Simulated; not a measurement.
Relaxation of a periodic cell of 25 atoms, InSi8O16 (host SiO2, host structure P4_12_12, interstitial In), to a largest force component of 0.03 eV/Å in at most 60 steps.

The calculation used DFT PBE, scalar-relativistic, plane waves, PAW. Settings: PAW set soft_1, cutoff 420 eV, k mesh 2x2x2, fermi-dirac smearing 0.05 eV, spin collinear.

```xyz
25
Lattice="-4.9930 -4.9930 0.0000 4.9930 -4.9930 0.0000 0.0000 0.0000 7.0050" Properties=species:S:1:pos:R:3
Si 1.481 -3.512 0.000
Si 1.015 -1.015 1.751
Si -1.481 -6.474 3.502
Si 3.978 -3.978 5.254
O 1.201 -4.511 1.224
O -2.979 -6.288 2.975
O -1.201 -5.475 4.726
O 2.979 -3.698 6.477
O -1.295 -7.972 4.030
O -0.482 -6.194 2.279
O 1.295 -2.014 0.528
O 0.482 -3.792 5.781
Si -3.512 -3.512 0.000
Si 1.015 -6.008 1.751
Si -1.481 -1.481 3.502
Si -1.015 -3.978 5.254
O -3.792 -4.511 1.224
O 2.014 -6.288 2.975
O 3.792 -5.475 4.726
O -2.014 -3.698 6.477
O -1.295 -2.979 4.030
O -0.482 -1.201 2.279
O 1.295 -7.007 0.528
O 0.482 -8.785 5.781
In 3.066 -4.359 2.408
```

Question: Where does it end, and by what steps?

Answer: The forces met the threshold. Limits of this set-up: coarse k mesh, a small cell, in which the defect meets its images, a typed lattice constant that wasn't relaxed here. After 20 steps the energy has fallen by 4.182 eV; In25 moved furthest, 1.01 Å. Parted: O5–In25 (2.21 → 2.83 Å), Si14–In25 (2.71 → 3.45 Å), O18–In25 (2.27 → 3.12 Å), O22–In25 (2.34 → 3.02 Å).

```tsv
step	energy less start (eV)	largest force component (eV/Å)	accepted
0	0.0000	5.331	yes
1	-1.5200	2.647	yes
2	-2.5099	1.177	yes
3	-3.3677	1.091	yes
4	-3.7580	0.509	yes
5	-3.9840	0.898	yes
6	-4.0540	0.438	yes
7	-4.1013	0.540	yes
8	-4.1043	0.315	yes
9	-4.1431	0.214	yes
10	-4.1477	0.224	yes
11	-4.1566	0.244	yes
12	-4.0943	0.547	no
13	-4.1764	0.089	yes
14	-4.1775	0.095	yes
15	-4.1800	0.095	yes
16	-4.1811	0.040	yes
17	-4.1809	0.042	no
18	-4.1811	0.040	yes
19	-4.1809	0.042	no
20	-4.1819	0.030	yes
```

```xyz
25
Lattice="-4.9930 -4.9930 0.0000 4.9930 -4.9930 0.0000 0.0000 0.0000 7.0050" Properties=species:S:1:pos:R:3
Si 1.375 -3.591 -0.286
Si 1.083 -1.349 1.696
Si -1.550 -6.380 3.642
Si 4.162 -4.041 5.231
O 1.078 -4.510 1.024
O -2.982 -6.785 2.971
O -1.743 -5.347 4.864
O 2.808 -4.046 6.116
O -0.872 -7.761 4.205
O -0.615 -5.748 2.477
O 1.441 -2.055 0.266
O 0.320 -3.780 5.519
Si -3.469 -3.572 0.314
Si 0.902 -5.861 1.912
Si -1.474 -1.342 3.340
Si -1.288 -3.826 5.258
O -3.638 -4.731 1.472
O 1.884 -5.981 3.195
O 4.308 -5.488 4.528
O -1.973 -3.518 6.708
O -1.684 -2.830 4.068
O -0.433 -1.784 2.093
O 1.202 -7.108 0.927
O 0.497 -8.882 6.119
In 3.726 -3.887 1.801
```

Whether the end is a true minimum wasn't checked by a vibrational analysis.

The run took 2.4 min on 4 threads of AMD EPYC 7B13 (Zen 3) (shared host), peak memory 1.2 GiB.
